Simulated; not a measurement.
Debugging a cohesive energy from free atoms of CsNa3 and its free atoms (the Python package of the program (0.2.0)).

Script `run_cohesive.py`:
```python
"""Binding of CsNa3 against spin-polarised atoms in a box."""

from collections import Counter

import dft as az

PHASES = {
    "CsNa3": (
        [[0.0, 4.731122, 4.731122], [4.731122, 0.0, 4.731122], [4.731122, 4.731122, 0.0]],
        [
            ("Cs", [0.0, 0.0, 0.0]),
            ("Na", [0.25, 0.25, 0.25]),
            ("Na", [0.75, 0.75, 0.75]),
            ("Na", [0.5, 0.5, 0.5]),
        ],
    ),
}


def build(vectors, sites):
    crystal = az.Crystal(lattice=az.Lattice.of(vectors))
    for symbol, position in sites:
        crystal = crystal.atom(symbol, position)
    return crystal


def counts(outcome):
    return Counter(site.symbol for site in outcome.lattice.sites)

UNPAIRED = {"Cs": 1, "Na": 1}  # unpaired electrons of the free atoms


def solve(name, crystal):
    calc = crystal.calculation()
    calc = calc.basis(550)
    calc = calc.functional("r2scan")
    calc = calc.kpoints(spacing=0.15)
    calc = calc.occupations("fermi_dirac", width=0.02)
    if name.endswith(" atom"):
        calc = calc.kpoints(1, 1, 1).occupations("fermi_dirac", width=0.01)
        return calc.run(threads=1, backend="cpu")
    calc = calc.relax(force_tolerance=0.01, max_steps=30, cell=True)
    return calc.run(threads=1, backend="cpu")


def main() -> None:
    phases = {name: build(*cell) for name, cell in PHASES.items()}
    # free atoms: a low-symmetry box, moments by the rule of Hund
    for element, moment in UNPAIRED.items():
        phases[f"{element} atom"] = az.Lattice.orthorhombic(10.0, 10.5, 11.0).atom(element, (0.5, 0.5, 0.5))

    done = {}
    for name, crystal in phases.items():
        done[name] = solve(name, crystal)
        print(f"{name}: {done[name].report['energy_sigma0_ev']:.4f} eV, {len(done[name].lattice.sites)} atoms")

    print({element: round(done[f"{element} atom"].report["magnetization_mub"], 2) for element in UNPAIRED}, "muB on the free atoms")
    solid = done["CsNa3"]
    n = counts(solid)
    binding = (sum(k * done[f"{e} atom"].report["energy_sigma0_ev"] for e, k in n.items()) - solid.report["energy_sigma0_ev"]) / sum(n.values())
    print(f"cohesive energy {binding:.3f} eV/atom = {96.4853 * binding:.0f} kJ/mol of atoms (no zero-point energy)")


if __name__ == "__main__":
    main()
```

```console
$ python run_cohesive.py
CsNa3: -10151.4723 eV, 4 atoms
Cs atom: -5685.1540 eV, 1 atoms
Na atom: -1487.2195 eV, 1 atoms
{'Cs': 0.0, 'Na': 0.0} muB on the free atoms
cohesive energy 1.165 eV/atom = 112 kJ/mol of atoms (no zero-point energy)
```

No error stopped it. What is wrong with the input all the same?

The fault: the free atoms are run without spin. Mended:

Script `run_cohesive.py`:
```python
"""Binding of CsNa3 against spin-polarised atoms in a box."""

from collections import Counter

import dft as az

PHASES = {
    "CsNa3": (
        [[0.0, 4.731122, 4.731122], [4.731122, 0.0, 4.731122], [4.731122, 4.731122, 0.0]],
        [
            ("Cs", [0.0, 0.0, 0.0]),
            ("Na", [0.25, 0.25, 0.25]),
            ("Na", [0.75, 0.75, 0.75]),
            ("Na", [0.5, 0.5, 0.5]),
        ],
    ),
}


def build(vectors, sites):
    crystal = az.Crystal(lattice=az.Lattice.of(vectors))
    for symbol, position in sites:
        crystal = crystal.atom(symbol, position)
    return crystal


def counts(outcome):
    return Counter(site.symbol for site in outcome.lattice.sites)

UNPAIRED = {"Cs": 1, "Na": 1}  # unpaired electrons of the free atoms


def solve(name, crystal):
    calc = crystal.calculation()
    calc = calc.basis(550)
    calc = calc.functional("r2scan")
    calc = calc.kpoints(spacing=0.15)
    calc = calc.occupations("fermi_dirac", width=0.02)
    if name.endswith(" atom"):
        calc = calc.kpoints(1, 1, 1).occupations("fermi_dirac", width=0.01)
        if UNPAIRED[name.split()[0]]:
            calc = calc.spin("collinear")
        return calc.run(threads=1, backend="cpu")
    calc = calc.relax(force_tolerance=0.01, max_steps=30, cell=True)
    return calc.run(threads=1, backend="cpu")


def main() -> None:
    phases = {name: build(*cell) for name, cell in PHASES.items()}
    # free atoms: a low-symmetry box, moments by the rule of Hund
    for element, moment in UNPAIRED.items():
        phases[f"{element} atom"] = az.Lattice.orthorhombic(10.0, 10.5, 11.0).atom(element, (0.5, 0.5, 0.5), moment=moment or None)

    done = {}
    for name, crystal in phases.items():
        done[name] = solve(name, crystal)
        print(f"{name}: {done[name].report['energy_sigma0_ev']:.4f} eV, {len(done[name].lattice.sites)} atoms")

    print({element: round(done[f"{element} atom"].report["magnetization_mub"], 2) for element in UNPAIRED}, "muB on the free atoms")
    solid = done["CsNa3"]
    n = counts(solid)
    binding = (sum(k * done[f"{e} atom"].report["energy_sigma0_ev"] for e, k in n.items()) - solid.report["energy_sigma0_ev"]) / sum(n.values())
    print(f"cohesive energy {binding:.3f} eV/atom = {96.4853 * binding:.0f} kJ/mol of atoms (no zero-point energy)")


if __name__ == "__main__":
    main()
```

With that change:

`python run_cohesive.py` gives:
```text
CsNa3: -10151.4723 eV, 4 atoms
Cs atom: -5685.3714 eV, 1 atoms
Na atom: -1487.5574 eV, 1 atoms
{'Cs': 1.0, 'Na': 1.0} muB on the free atoms
cohesive energy 0.857 eV/atom = 83 kJ/mol of atoms (no zero-point energy)
```

Absolute energies stand on the zero of these potentials, so only differences at equal settings mean something. The magnetic order follows from the starting moments and needn't be the lowest. For the metals among these phases the mesh is modest: differences between phases can be off by up to 40 meV an atom. r2SCAN tends to overestimate the moments of itinerant magnets. The cells come from databases of deposited and of computed structures, and not all need be stable phases. Free atoms in a box carry small image and symmetry errors, and spin-orbit coupling is left out. Finished in 47 min on 1 thread of Arm Neoverse V1 (shared host), peak memory 2.3 GiB.
